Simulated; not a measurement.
**The first electron to leave In³⁺**

In³⁺ stands in [Kr] 4d10. From which sub-shell is an electron easiest to take? Each removal is a run of its own. The parent's configuration is the lowest that an earlier search found at this level.

Program: a radial shooting solver on a logarithmic mesh, Libxc functionals. Level of theory: Dirac Kohn-Sham, relativistic LDA (MacDonald-Vosko exchange, VWN5 correlation), spin-unpolarised, spherical densities, finite nucleus. These are calculated values, not measurements, unless marked.

1 further run of the same task is left out (set aside as unsound or not needed).

**Measured values to compare with.**

NIST reports: ionisation energy of In³⁺ 55.45 ± 0.04 eV.

The runs below are set against these values where they give the same quantity.

## (1) The system

- element: indium (Z = 49)
- charge: +3
- electrons: 46
- configuration: [Kr] 4d10
- nuclear rms radius: 4.6156 fm

In the logs a row gives level, spin channel, occupation and eigenvalue; Etot, Ekin, Encl (electron-nucleus), Eh (Hartree) and Exc are energies, all in hartree; err is the last residual, it the number of iterations.

A shell typed twice in an input gives the lower j, then the higher j.

## (2) The parent, In³⁺

From an earlier run at this level the parent has E = -5868.044143 hartree and these outer levels (eV):

| level | occupation | energy (eV) |
| --- | --- | --- |
| 3p3/2 | 4 | -665.13 |
| 3d3/2 | 4 | -466.85 |
| 3d5/2 | 6 | -459.07 |
| 4s1/2 | 2 | -148.76 |
| 4p1/2 | 2 | -112.26 |
| 4p3/2 | 4 | -105.56 |
| 4d3/2 | 4 | -48.677 |
| 4d5/2 | 6 | -47.784 |

## (3) Remove 4d5/2: [Kr] 4d(3/2: 4, 5/2: 5)

Settings of this run:

```text
Z 49
configuration [Kr] 4d4 4d5
relativity Dirac
functional lda_x_rel,vwn5
spin unpolarised
j_filling energy
nucleus finite rms 4.6156 fm
c 137.035999084
```

Output:

```text
1s1/2   1   2.0000       -1015.24591697
2s1/2   1   2.0000        -153.72647177
2p1/2   1   2.0000        -143.69447674
2p3/2   1   4.0000        -136.01534258
3s1/2   1   2.0000         -30.62964606
3p1/2   1   2.0000         -26.54646377
3p3/2   1   4.0000         -25.15799226
3d3/2   1   4.0000         -17.87347220
3d5/2   1   6.0000         -17.58751718
4s1/2   1   2.0000          -6.14546878
4p1/2   1   2.0000          -4.79623096
4p3/2   1   4.0000          -4.54583439
4d3/2   1   4.0000          -2.42105045
4d5/2   1   5.0000          -2.38592866
Etot -5865.976917754373
Ekin 6146.561456055253
Encl -14153.155892394807
Eh 2285.751330732273
Exc -145.13381214709221
err 4.901030217238381e-10
it 15
```

E − E(parent) = 56.252 eV.

## (4) Remove 4d3/2: [Kr] 4d(3/2: 3, 5/2: 6)

Settings, as their differences from step 3:

```diff
@@ -1,3 +1,3 @@
 Z 49
-configuration [Kr] 4d4 4d5
+configuration [Kr] 4d3 4d6
 relativity Dirac
```

Output:

```text
1s1/2   1   2.0000       -1015.25290583
2s1/2   1   2.0000        -153.73274325
2p1/2   1   2.0000        -143.70097650
2p3/2   1   4.0000        -136.02179005
3s1/2   1   2.0000         -30.63478246
3p1/2   1   2.0000         -26.55161583
3p3/2   1   4.0000         -25.16312610
3d3/2   1   4.0000         -17.87863367
3d5/2   1   6.0000         -17.59266740
4s1/2   1   2.0000          -6.14871144
4p1/2   1   2.0000          -4.79927640
4p3/2   1   4.0000          -4.54875710
4d3/2   1   3.0000          -2.42339878
4d5/2   1   6.0000          -2.38823822
Etot -5865.941776576913
Ekin 6146.457193839056
Encl -14152.818079718276
Eh 2285.5459498236796
Exc -145.12684052137277
err 4.80769774675077e-10
it 15
```

E − E(parent) = 57.208 eV.

## (5) Remove 4p3/2: [Ar] 3d10 4s2 4p(1/2: 2, 3/2: 3) 4d10

Settings, as their differences from step 4:

```diff
@@ -1,3 +1,3 @@
 Z 49
-configuration [Kr] 4d3 4d6
+configuration [Ar] 3d10 4s2 4p2 4p3 4d10
 relativity Dirac
```

Output:

```text
1s1/2   1   2.0000       -1015.39116974
2s1/2   1   2.0000        -153.81483415
2p1/2   1   2.0000        -143.79037697
2p3/2   1   4.0000        -136.10922550
3s1/2   1   2.0000         -30.71398467
3p1/2   1   2.0000         -26.63138949
3p3/2   1   4.0000         -25.24252809
3d3/2   1   4.0000         -17.95518259
3d5/2   1   6.0000         -17.66917642
4s1/2   1   2.0000          -6.19713794
4p1/2   1   2.0000          -4.84481240
4p3/2   1   3.0000          -4.59248228
4d3/2   1   4.0000          -2.45811824
4d5/2   1   6.0000          -2.42239311
Etot -5863.811883779014
Ekin 6144.303341869558
Encl -14145.587757493842
Eh 2282.4695750238643
Exc -144.9970431785942
err 4.733064342178259e-10
it 15
```

E − E(parent) = 115.17 eV.

## (6) Remove 4p1/2: [Ar] 3d10 4s2 4p(1/2: 1, 3/2: 4) 4d10

Settings, as their differences from step 5:

```diff
@@ -1,3 +1,3 @@
 Z 49
-configuration [Ar] 3d10 4s2 4p2 4p3 4d10
+configuration [Ar] 3d10 4s2 4p1 4p4 4d10
 relativity Dirac
```

Output:

```text
1s1/2   1   2.0000       -1015.41933142
2s1/2   1   2.0000        -153.83404533
2p1/2   1   2.0000        -143.81009422
2p3/2   1   4.0000        -136.12870618
3s1/2   1   2.0000         -30.73065581
3p1/2   1   2.0000         -26.64815282
3p3/2   1   4.0000         -25.25915551
3d3/2   1   4.0000         -17.97185524
3d5/2   1   6.0000         -17.68581164
4s1/2   1   2.0000          -6.20482420
4p1/2   1   1.0000          -4.85182833
4p3/2   1   4.0000          -4.59905981
4d3/2   1   4.0000          -2.46291481
4d5/2   1   6.0000          -2.42706893
Etot -5863.55933442528
Ekin 6143.501294516918
Encl -14143.937466296895
Eh 2281.856621536748
Exc -144.9797841820519
err 5.160970881865652e-10
it 15
```

E − E(parent) = 122.04 eV.

## (7) Ion rearranged (move 4d5/2 to 5s1/2 after a removal): [Kr] 4d(3/2: 4, 5/2: 4) 5s1

Settings, as their differences from step 6:

```diff
@@ -1,3 +1,3 @@
 Z 49
-configuration [Ar] 3d10 4s2 4p1 4p4 4d10
+configuration [Kr] 4d4 4d4 5s1
 relativity Dirac
```

Output:

```text
1s1/2   1   2.0000       -1015.50785032
2s1/2   1   2.0000        -154.00724407
2p1/2   1   2.0000        -143.97396289
2p3/2   1   4.0000        -136.29528748
3s1/2   1   2.0000         -30.89744908
3p1/2   1   2.0000         -26.81473586
3p3/2   1   4.0000         -25.42570637
3d3/2   1   4.0000         -18.14419630
3d5/2   1   6.0000         -17.85802585
4s1/2   1   2.0000          -6.37334093
4p1/2   1   2.0000          -5.01680966
4p3/2   1   4.0000          -4.76220548
4d3/2   1   4.0000          -2.61222221
4d5/2   1   4.0000          -2.57544395
5s1/2   1   1.0000          -1.76248659
Etot -5865.214989985421
Ekin 6146.033558444395
Encl -14141.1149450568
Eh 2274.5772985111225
Exc -144.71090188413928
err 6.662298100263642e-10
it 15
```

E − E(parent) = 76.985 eV.

## (8) Ion rearranged (move 4d5/2 to 5p1/2 after a removal): [Kr] 4d(3/2: 4, 5/2: 4) 5p(1/2: 1, 3/2: 0)

Settings, as their differences from step 7:

```diff
@@ -1,3 +1,3 @@
 Z 49
-configuration [Kr] 4d4 4d4 5s1
+configuration [Kr] 4d4 4d4 5p1 5p0
 relativity Dirac
```

Output:

```text
1s1/2   1   2.0000       -1015.54744871
2s1/2   1   2.0000        -154.04662972
2p1/2   1   2.0000        -144.01286002
2p3/2   1   4.0000        -136.33424591
3s1/2   1   2.0000         -30.93776896
3p1/2   1   2.0000         -26.85496156
3p3/2   1   4.0000         -25.46594122
3d3/2   1   4.0000         -18.18438483
3d5/2   1   6.0000         -17.89822153
4s1/2   1   2.0000          -6.41272538
4p1/2   1   2.0000          -5.05581574
4p3/2   1   4.0000          -4.80102280
4d3/2   1   4.0000          -2.64904058
4d5/2   1   4.0000          -2.61213146
5p1/2   1   1.0000          -1.44098437
5p3/2   1   0.0000          -1.40153381
Etot -5864.8701093339305
Ekin 6145.654376272514
Encl -14138.683768385374
Eh 2272.8158926432216
Exc -144.6566098642927
err 4.744180959681425e-10
it 14
```

E − E(parent) = 86.370 eV.

## (9) All runs together

| case | final configuration | Δ-SCF (eV) | −ε of the level emptied (eV) |
| --- | --- | --- | --- |
| remove 4d5/2 | [Kr] 4d(3/2: 4, 5/2: 5) | 56.252 | 47.784 |
| remove 4d3/2 | [Kr] 4d(3/2: 3, 5/2: 6) | 57.208 | 48.677 |
| ion rearranged (move 4d5/2 to 5s1/2 after a removal) | [Kr] 4d(3/2: 4, 5/2: 4) 5s1 | 76.985 | - |
| ion rearranged (move 4d5/2 to 5p1/2 after a removal) | [Kr] 4d(3/2: 4, 5/2: 4) 5p(1/2: 1, 3/2: 0) | 86.370 | - |
| remove 4p3/2 | [Ar] 3d10 4s2 4p(1/2: 2, 3/2: 3) 4d10 | 115.17 | 105.56 |
| remove 4p1/2 | [Ar] 3d10 4s2 4p(1/2: 1, 3/2: 4) 4d10 | 122.04 | 112.26 |

Removal from 4d5/2 costs least (56.252 eV), ahead of 4d3/2 (57.208 eV). 4d5/2 is also the highest occupied level of the parent. NIST lists 55.45 eV (measured), between the same two configurations. Spin polarisation and multiplet splitting are left out, so open shells lie too high by an amount that depends on their filling.

Time and hardware: 7 timed runs behind this took 0.24 to 0.26 s of wall time each (median 0.25 s), on one thread (processor not recorded).
